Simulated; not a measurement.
**W: a two-dimensional strain map**

This session takes W and sets out to strain the cell in the xy plane and along z independently.

Program: an electronic-structure code. Level of theory: DFT r2SCAN, scalar-relativistic, plane waves, PAW. These are calculated values, not measurements.

**1. Starting point**

It takes space group Fm-3m (No. 225, cubic). The conventional cell has a = 4.060 Å, b = 4.060 Å, c = 4.060 Å, α = 90.00°, β = 90.00°, γ = 90.00°. Around W (site symmetry m-3m) lie 12 W at 2.87 Å.

As a file:

```xyz
1
Lattice="0.0000 2.0300 2.0300 2.0300 0.0000 2.0300 2.0300 2.0300 0.0000" Properties=species:S:1:pos:R:3 pbc="T T T"
W     0.0000    0.0000    0.0000
```

The cell is taken as given, not relaxed at this level.

**2. Zero of energy**

Reference values: F = -10396.7307 eV; pressure -8.84 GPa; largest force 0.000 eV/Å; gap on the mesh none (metal). It was computed beforehand with the settings of the runs below.

**3. Next: a two-dimensional strain map**

The cell is strained by p along both x and y and by q along z, with fractional coordinates fixed.

**4. At p = -0.030, q = -0.030**

input.yaml reads:

```yaml
crystal:
  lattice:
    - [0.0, 1.9691, 1.9691]
    - [1.9691, 0.0, 1.9691]
    - [1.9691, 1.9691, 0.0]
  atoms:
    - { symbol: W, position: [0.0, 0.0, 0.0] }
basis:
  ecutwfc: 500
kpoints:
  mp_grid: { grid: [20, 20, 20] }
hamiltonian:
  xc: r2scan
scf:
  occupations: { method: gaussian, width: 0.15 }
output:
  forces: true
  stress: true
  eigenvalues: true
  write_density: true
  write_potential: true
  elf: true
  volumetric_format: npy
```

The run is started by

```
$ dft run input.yaml --threads 1 --pin off --max-ram 2560MiB --backend cpu --events-out ev --progress --plain --runs-dir out
```

Standard output, cut to the lines that bear on the results:

```text
Warning: RAYON_NUM_THREADS=1 ignored (pool sized by the plan → 1); use --threads N
[...]
Pseudopotentials: kind: paw
Pseudopotential: W, paw, valence charge 14, recommended cutoff 500 eV (meta_gga), W.paw
Functional definition: r2SCAN
[...]
Crystal: 1 atoms, lattice volume = 15.270 Å³
Basis set: ecut = 500 eV, 387 PW (Γ), exchange–correlation on 96×96×96 points (64 copies of the dense FFT grid, shifted against one another)
Bands: 11, of which v1, the nominal top of the filled ones, is band 7 counted from 1 (6 counted from 0)
Symmetry: 48 space group operations
Space group: Fm-3m (ITA 225), of the structure as read, at distance tolerance 2.5e-5 Å
k-points: 256 of 8000
[...]
SCF converged after 6 iterations
Free energy (F): -10396.690216 eV
[...]
E sigma→0 (E₀):  -10396.683633 eV
Entropy (-TS):   -0.013166 eV (-13.166 meV/atom)
Fermi energy:    22.953611 eV
[...]
--- Forces (eV/Å), atoms counted from 1 ---
  atom   1  W     -0.00000000    -0.00000000     0.00000000
[...]
--- Stress (GPa, compression-positive) ---
       19.787492       0.000000       0.000000
        0.000000      19.787492       0.000000
       -0.000000       0.000000      19.787492
  P = ⅓ Tr σ = 19.7875 GPa (197.875 kbar)
--- Band table (eV; the first three rows and the last of 256) ---
  k-point 0: bands = ["-52.4306", "-15.3012", "-15.3012", "-15.3012", "13.1198", "22.2640", "22.2640", "22.2640", "25.9905", "25.9905", "36.3050"]
[...]
```

Run time: 3.9 s. Hardware: 1 thread of Intel Xeon 6975P-C (Granite Rapids), shared host; peak memory 0.42 GiB.

The maps below are laid out on this run's own conventional cell (a, b, c = 3.938, 3.938, 3.938 Å).

Density in a lattice plane of the grid's cell (edges 3.94 and 3.94 Å, at 0.000 of the third edge), which holds W.

Ten even steps from '0' (0.23 e/Å³) to '9' (5.28 e/Å³):
```
899852000000000000025899
998631000000000000013689
765320000000000000002356
222100000000000000000122
000000000000000000000000
000000000122222100000000
000000002356765320000000
000000013689998631000000
000000025899899852000000
000000025898689852000000
000000025899899852000000
000000013689998631000000
000000002356765320000000
000000000122222100000000
000000000000000000000000
222100000000000000000122
765320000000000000002356
998631000000000000013689
899852000000000000025899
689852000000000000025898
```
Columns run along the first of these edges and rows up along the second, over one cell in 24 and 20 even steps from the bottom left corner. Atoms in the plane (fractional): W at (0.00, 0.00), W at (0.50, 0.50).

ELF in the same plane.

Values, 12 rows by 12 columns:
```
0.41 0.64 0.58 0.19 0.29 0.41 0.41 0.41 0.29 0.19 0.58 0.64
0.62 0.58 0.36 0.25 0.34 0.29 0.24 0.29 0.34 0.25 0.36 0.58
0.19 0.19 0.25 0.35 0.25 0.19 0.19 0.19 0.25 0.35 0.25 0.19
0.24 0.29 0.34 0.25 0.36 0.58 0.62 0.58 0.36 0.25 0.34 0.29
0.41 0.41 0.29 0.19 0.58 0.64 0.41 0.64 0.58 0.19 0.29 0.41
0.45 0.41 0.24 0.19 0.62 0.41 0.00 0.41 0.62 0.19 0.24 0.41
0.41 0.41 0.29 0.19 0.58 0.64 0.41 0.64 0.58 0.19 0.29 0.41
0.24 0.29 0.34 0.25 0.36 0.58 0.62 0.58 0.36 0.25 0.34 0.29
0.19 0.19 0.25 0.35 0.25 0.19 0.19 0.19 0.25 0.35 0.25 0.19
0.62 0.58 0.36 0.25 0.34 0.29 0.24 0.29 0.34 0.25 0.36 0.58
0.41 0.64 0.58 0.19 0.29 0.41 0.41 0.41 0.29 0.19 0.58 0.64
0.00 0.41 0.62 0.19 0.24 0.41 0.45 0.41 0.24 0.19 0.62 0.41
```
Columns run along the first of these edges and rows up along the second, over one cell in 12 and 12 even steps from the bottom left corner. Atoms in the plane (fractional): W at (0.00, 0.00), W at (0.50, 0.50).

Both are smooth fields of the valence electrons: close to the nuclei they are not physical.

Maxima of ELF outside the ion cores: 0.58 between the atoms, 1.7 Å from W.

**5. Point p = -0.030, q = 0.000**

input.yaml reads:

```yaml
crystal:
  lattice:
    - [0.0, 1.9691, 2.03]
    - [1.9691, 0.0, 2.03]
    - [1.9691, 1.9691, 0.0]
  atoms:
    - { symbol: W, position: [0.0, 0.0, 0.0] }
basis:
  ecutwfc: 500
kpoints:
  mp_grid: { grid: [20, 20, 20] }
hamiltonian:
  xc: r2scan
scf:
  occupations: { method: gaussian, width: 0.15 }
output:
  forces: true
  stress: true
  eigenvalues: true
```

The run is started by

```
$ dft run input.yaml --threads 1 --pin off --max-ram 2560MiB --backend cpu --events-out ev --progress --plain --runs-dir out
```

Standard output, cut to the lines that bear on the results:

```text
[...]
SCF converged after 6 iterations
Free energy (F): -10396.745167 eV
[...]
E sigma→0 (E₀):  -10396.738817 eV
Entropy (-TS):   -0.012699 eV (-12.699 meV/atom)
Fermi energy:    22.211760 eV
[...]
--- Forces (eV/Å), atoms counted from 1 ---
  atom   1  W     -0.00000000     0.00000000     0.00000000
[...]
--- Stress (GPa, compression-positive) ---
        5.435495       0.000000       0.000000
        0.000000       5.435495      -0.000000
        0.000000       0.000000      16.892745
  P = ⅓ Tr σ = 9.2546 GPa (92.546 kbar)
--- Band table (eV; the first three rows and the last of 641) ---
  k-point 0: bands = ["-53.2768", "-16.2188", "-16.1861", "-16.1861", "12.4915", "21.2020", "21.6998", "21.6998", "24.7323", "25.4513", "35.5074"]
[...]
```

Wall time 6.4 s (1 thread of Intel Xeon 6975P-C (Granite Rapids), shared host); peak memory 0.5 GiB.

**6. At p = -0.030, q = 0.030**

input.yaml: that of step 5 with these lines changed.

```diff
@@ -2,4 +2,4 @@
   lattice:
-    - [0.0, 1.9691, 2.03]
-    - [1.9691, 0.0, 2.03]
+    - [0.0, 1.9691, 2.0909]
+    - [1.9691, 0.0, 2.0909]
     - [1.9691, 1.9691, 0.0]
@@ -19 +19,5 @@
   eigenvalues: true
+  write_density: true
+  write_potential: true
+  elf: true
+  volumetric_format: npy
```

The run is started by

```
$ dft run input.yaml --threads 1 --pin off --max-ram 2560MiB --backend cpu --events-out ev --progress --plain --runs-dir out
```

Standard output, cut to the lines that bear on the results:

```text
[...]
SCF converged after 6 iterations
Free energy (F): -10396.785312 eV
[...]
E sigma→0 (E₀):  -10396.779179 eV
Entropy (-TS):   -0.012266 eV (-12.266 meV/atom)
Fermi energy:    21.552352 eV
[...]
--- Forces (eV/Å), atoms counted from 1 ---
  atom   1  W      0.00000000     0.00000000     0.00000000
[...]
--- Stress (GPa, compression-positive) ---
       -5.259539       0.000000      -0.000000
        0.000000      -5.259539      -0.000000
       -0.000000      -0.000000      10.235447
  P = ⅓ Tr σ = -0.0945 GPa (-0.945 kbar)
--- Band table (eV; the first three rows and the last of 641) ---
  k-point 0: bands = ["-54.0804", "-17.0867", "-17.0203", "-17.0203", "11.9065", "20.2133", "21.1776", "21.1776", "23.5343", "24.9172", "34.7794"]
[...]
```

Wall time 8.8 s (1 thread of Intel Xeon 6975P-C (Granite Rapids), shared host); peak memory 0.48 GiB.

Axes a, b and c in the maps are those of this run's conventional cell (a, b, c = 2.785, 2.785, 4.182 Å).

Density in a lattice plane of the grid's cell (edges 2.78 and 4.18 Å, at 0.000 of the third edge), which holds W.

Ten even steps from ' ' (0.21 e/Å³) to '@' (5.16 e/Å³):
```
%%@@@@##==::          ::==##@@@@
@@@@%%++--..          ..--++%%@@
****==--..              ..--==**
::::....                  ....::
                                
                                
                                
                                
                                
                                
                                
                                
                                
                                
                                
::::....                  ....::
****==--..              ..--==**
@@@@%%++--..          ..--++%%@@
%%@@@@##==::          ::==##@@@@
**%%@@%%++::          ::++%%@@%%
```
Columns run along the first of these edges and rows up along the second, over one cell in 16 and 20 even steps from the bottom left corner. Atoms in the plane (fractional): W at (0.00, 0.00).

ELF in the same plane.

Ten even steps from '0' (0.00) to '9' (0.70):
```
2489864454468984
8999754565457999
9987544676445789
6554345777543455
3333457787754333
3334567777765433
4556667777766655
6666666666666666
6665555555555566
6655555555555556
6665555555555566
6666666666666666
4556667777766655
3334567777765433
3333457787754333
6554345777543455
9987544676445789
8999754565457999
2489864454468984
0169964454469961
```
Columns run along the first of these edges and rows up along the second, over one cell in 16 and 20 even steps from the bottom left corner. Atoms in the plane (fractional): W at (0.00, 0.00).

Both are smooth fields of the valence electrons: close to the nuclei they are not physical.

The highest ELF values outside the cores: 0.58 between the atoms, 1.7 Å from W.

**7. p = 0.000, q = -0.030**

input.yaml reads:

```yaml
crystal:
  lattice:
    - [0.0, 2.03, 1.9691]
    - [2.03, 0.0, 1.9691]
    - [2.03, 2.03, 0.0]
  atoms:
    - { symbol: W, position: [0.0, 0.0, 0.0] }
basis:
  ecutwfc: 500
kpoints:
  mp_grid: { grid: [20, 20, 20] }
hamiltonian:
  xc: r2scan
scf:
  occupations: { method: gaussian, width: 0.15 }
output:
  forces: true
  stress: true
  eigenvalues: true
```

The run is started by

```
$ dft run input.yaml --threads 1 --pin off --max-ram 2560MiB --backend cpu --events-out ev --progress --plain --runs-dir out
```

Standard output, cut to the lines that bear on the results:

```text
[...]
SCF converged after 6 iterations
Free energy (F): -10396.760006 eV
[...]
E sigma→0 (E₀):  -10396.753720 eV
Entropy (-TS):   -0.012573 eV (-12.573 meV/atom)
Fermi energy:    21.450448 eV
[...]
--- Forces (eV/Å), atoms counted from 1 ---
  atom   1  W     -0.00000000     0.00000000     0.00000000
[...]
--- Stress (GPa, compression-positive) ---
        4.171639       0.000000       0.000000
        0.000000       4.171639       0.000000
        0.000000       0.000000      -9.318904
  P = ⅓ Tr σ = -0.3252 GPa (-3.252 kbar)
--- Band table (eV; the first three rows and the last of 641) ---
  k-point 0: bands = ["-54.0991", "-17.0738", "-17.0738", "-17.0474", "11.8869", "20.6566", "20.6566", "21.1292", "23.8966", "24.5579", "34.7126"]
[...]
```

Run time: 6.2 s. Hardware: 1 thread of Intel Xeon 6975P-C (Granite Rapids), shared host; peak memory 0.5 GiB.

**8. p = 0.000, q = 0.030**

input.yaml: that of step 7 with these lines changed.

```diff
@@ -2,4 +2,4 @@
   lattice:
-    - [0.0, 2.03, 1.9691]
-    - [2.03, 0.0, 1.9691]
+    - [0.0, 2.03, 2.0909]
+    - [2.03, 0.0, 2.0909]
     - [2.03, 2.03, 0.0]
```

The run is started by

```
$ dft run input.yaml --threads 1 --pin off --max-ram 2560MiB --backend cpu --events-out ev --progress --plain --runs-dir out
```

Standard output, cut to the lines that bear on the results:

```text
[...]
SCF converged after 6 iterations
Free energy (F): -10396.703338 eV
[...]
E sigma→0 (E₀):  -10396.696543 eV
Entropy (-TS):   -0.013589 eV (-13.589 meV/atom)
Fermi energy:    20.013369 eV
[...]
--- Forces (eV/Å), atoms counted from 1 ---
  atom   1  W      0.00000000     0.00000000    -0.00000000
[...]
--- Stress (GPa, compression-positive) ---
      -19.548896       0.000000       0.000000
        0.000000     -19.548896      -0.000000
        0.000000       0.000000      -9.486348
  P = ⅓ Tr σ = -16.1947 GPa (-161.947 kbar)
--- Band table (eV; the first three rows and the last of 641) ---
  k-point 0: bands = ["-55.6629", "-18.7255", "-18.6953", "-18.6953", "10.7620", "19.1463", "19.5936", "19.5936", "22.2790", "22.9057", "33.1961"]
[...]
```

Run time: 6.7 s. Hardware: 1 thread of Intel Xeon 6975P-C (Granite Rapids), shared host; peak memory 0.51 GiB.

**9. p = 0.030, q = -0.030**

input.yaml: that of step 8 with these lines changed.

```diff
@@ -2,5 +2,5 @@
   lattice:
-    - [0.0, 2.03, 2.0909]
-    - [2.03, 0.0, 2.0909]
-    - [2.03, 2.03, 0.0]
+    - [0.0, 2.0909, 1.9691]
+    - [2.0909, 0.0, 1.9691]
+    - [2.0909, 2.0909, 0.0]
   atoms:
```

The run is started by

```
$ dft run input.yaml --threads 1 --pin off --max-ram 2560MiB --backend cpu --events-out ev --progress --plain --runs-dir out
```

Standard output, cut to the lines that bear on the results:

```text
[...]
SCF converged after 6 iterations
Free energy (F): -10396.742357 eV
[...]
E sigma→0 (E₀):  -10396.736521 eV
Entropy (-TS):   -0.011672 eV (-11.672 meV/atom)
Fermi energy:    20.119653 eV
[...]
--- Forces (eV/Å), atoms counted from 1 ---
  atom   1  W     -0.00000000     0.00000000     0.00000000
[...]
--- Stress (GPa, compression-positive) ---
       -9.471256       0.000000       0.000000
        0.000000      -9.471256       0.000000
        0.000000       0.000000     -29.617785
  P = ⅓ Tr σ = -16.1868 GPa (-161.868 kbar)
--- Band table (eV; the first three rows and the last of 641) ---
  k-point 0: bands = ["-55.6475", "-18.6988", "-18.6988", "-18.6626", "10.7796", "19.1969", "19.1969", "20.0629", "22.0021", "23.1616", "33.2631"]
[...]
```

Wall time 6.4 s (1 thread of Intel Xeon 6975P-C (Granite Rapids), shared host); peak memory 0.51 GiB.

**10. p = 0.030, q = 0.000**

input.yaml: that of step 9 with these lines changed.

```diff
@@ -2,4 +2,4 @@
   lattice:
-    - [0.0, 2.0909, 1.9691]
-    - [2.0909, 0.0, 1.9691]
+    - [0.0, 2.0909, 2.03]
+    - [2.0909, 0.0, 2.03]
     - [2.0909, 2.0909, 0.0]
```

The run is started by

```
$ dft run input.yaml --threads 1 --pin off --max-ram 2560MiB --backend cpu --events-out ev --progress --plain --runs-dir out
```

Standard output, cut to the lines that bear on the results:

```text
[...]
SCF converged after 6 iterations
Free energy (F): -10396.641990 eV
[...]
E sigma→0 (E₀):  -10396.635339 eV
Entropy (-TS):   -0.013301 eV (-13.301 meV/atom)
Fermi energy:    19.332593 eV
[...]
--- Forces (eV/Å), atoms counted from 1 ---
  atom   1  W     -0.00000000     0.00000000     0.00000000
[...]
--- Stress (GPa, compression-positive) ---
      -18.767127       0.000000       0.000000
        0.000000     -18.767127       0.000000
        0.000000       0.000000     -30.376513
  P = ⅓ Tr σ = -22.6369 GPa (-226.369 kbar)
--- Band table (eV; the first three rows and the last of 641) ---
  k-point 0: bands = ["-56.4091", "-19.4913", "-19.4913", "-19.4672", "10.2381", "18.6510", "18.6510", "19.0778", "21.5248", "22.1045", "32.4738"]
[...]
```

Wall time 6.5 s (1 thread of Intel Xeon 6975P-C (Granite Rapids), shared host); peak memory 0.51 GiB.

**11. p = 0.030, q = 0.030**

input.yaml: that of step 10 with these lines changed.

```diff
@@ -2,4 +2,4 @@
   lattice:
-    - [0.0, 2.0909, 2.03]
-    - [2.0909, 0.0, 2.03]
+    - [0.0, 2.0909, 2.0909]
+    - [2.0909, 0.0, 2.0909]
     - [2.0909, 2.0909, 0.0]
```

The run is started by

```
$ dft run input.yaml --threads 1 --pin off --max-ram 2560MiB --backend cpu --events-out ev --progress --plain --runs-dir out
```

Standard output, cut to the lines that bear on the results:

```text
Warning: RAYON_NUM_THREADS=1 ignored (pool sized by the plan → 1); use --threads N
[...]
[... 3 set-up lines as earlier in the session ...]
[...]
Crystal: 1 atoms, lattice volume = 18.282 Å³
Basis set: ecut = 500 eV, 459 PW (Γ), exchange–correlation on 96×96×96 points (64 copies of the dense FFT grid, shifted against one another)
[...]
Fermi energy:    18.642382 eV
[...]
--- Forces (eV/Å), atoms counted from 1 ---
  atom   1  W     -0.00000000    -0.00000000    -0.00000000
[...]
--- Stress (GPa, compression-positive) ---
      -28.151192       0.000000       0.000000
        0.000000     -28.151192       0.000000
        0.000000       0.000000     -28.151192
  P = ⅓ Tr σ = -28.1512 GPa (-281.512 kbar)
--- Band table (eV; the first three rows and the last of 256) ---
  k-point 0: bands = ["-57.1367", "-20.2401", "-20.2401", "-20.2401", "9.7321", "18.1500", "18.1500", "18.1500", "21.0656", "21.0656", "31.7534"]
[...]
```

It took 3.3 s on 1 thread of Intel Xeon 6975P-C (Granite Rapids), shared host; peak memory 0.43 GiB.

**12. Point p = -0.030, q = -0.015**

input.yaml: that of step 11 with these lines changed.

```diff
@@ -2,5 +2,5 @@
   lattice:
-    - [0.0, 2.0909, 2.0909]
-    - [2.0909, 0.0, 2.0909]
-    - [2.0909, 2.0909, 0.0]
+    - [0.0, 1.9691, 1.99955]
+    - [1.9691, 0.0, 1.99955]
+    - [1.9691, 1.9691, 0.0]
   atoms:
@@ -19 +19,5 @@
   eigenvalues: true
+  write_density: true
+  write_potential: true
+  elf: true
+  volumetric_format: npy
```

The run is started by

```
$ dft run input.yaml --threads 1 --pin off --max-ram 2560MiB --backend cpu --events-out ev --progress --plain --runs-dir out
```

Standard output, cut to the lines that bear on the results:

```text
[...]
SCF converged after 6 iterations
Free energy (F): -10396.718715 eV
[...]
E sigma→0 (E₀):  -10396.712058 eV
Entropy (-TS):   -0.013314 eV (-13.314 meV/atom)
Fermi energy:    22.569200 eV
[...]
--- Forces (eV/Å), atoms counted from 1 ---
  atom   1  W      0.00000000    -0.00000000    -0.00000000
[...]
--- Stress (GPa, compression-positive) ---
       12.089063       0.000000      -0.000000
        0.000000      12.089063      -0.000000
       -0.000000      -0.000000      18.791418
  P = ⅓ Tr σ = 14.3232 GPa (143.232 kbar)
--- Band table (eV; the first three rows and the last of 641) ---
  k-point 0: bands = ["-52.8578", "-15.7654", "-15.7490", "-15.7490", "12.8001", "21.7239", "21.9766", "21.9766", "25.3548", "25.7211", "35.8971"]
[...]
```

It took 8.8 s on 1 thread of Intel Xeon 6975P-C (Granite Rapids), shared host; peak memory 0.48 GiB.

The maps below are laid out on this run's own conventional cell (a, b, c = 2.785, 2.785, 3.999 Å).

Density in a lattice plane of the grid's cell (edges 2.78 and 4.00 Å, at 0.000 of the third edge), which holds W.

Ten even steps from '0' (0.22 e/Å³) to '9' (5.29 e/Å³):
```
8997420000024799
9985310000013589
6643100000001346
2211000000000112
0000000000000000
0000000000000000
0000000000000000
0000000000000000
0000000000000000
0000000000000000
0000000000000000
0000000000000000
0000000000000000
0000000000000000
0000000000000000
2211000000000112
6643100000001346
9985310000013589
8997420000024799
6898520000025898
```
Columns run along the first of these edges and rows up along the second, over one cell in 16 and 20 even steps from the bottom left corner. Atoms in the plane (fractional): W at (0.00, 0.00).

ELF in the same plane.

Values, 12 rows by 8 columns:
```
0.42 0.66 0.56 0.28 0.41 0.28 0.56 0.66
0.62 0.56 0.34 0.35 0.51 0.35 0.34 0.56
0.19 0.19 0.29 0.49 0.58 0.49 0.29 0.19
0.26 0.32 0.43 0.50 0.52 0.50 0.43 0.32
0.42 0.43 0.42 0.41 0.41 0.41 0.42 0.43
0.45 0.43 0.38 0.36 0.36 0.36 0.38 0.43
0.42 0.43 0.42 0.41 0.41 0.41 0.42 0.43
0.26 0.32 0.43 0.50 0.52 0.50 0.43 0.32
0.19 0.19 0.29 0.49 0.58 0.49 0.29 0.19
0.62 0.56 0.34 0.35 0.51 0.35 0.34 0.56
0.42 0.66 0.56 0.28 0.41 0.28 0.56 0.66
0.00 0.47 0.64 0.28 0.36 0.28 0.64 0.47
```
Columns run along the first of these edges and rows up along the second, over one cell in 8 and 12 even steps from the bottom left corner. Atoms in the plane (fractional): W at (0.00, 0.00).

Both are smooth fields of the valence electrons: close to the nuclei they are not physical.

Maxima of ELF outside the ion cores: 0.58 between the atoms, 1.7 Å from W.

(Continued in part 2 of 3.)
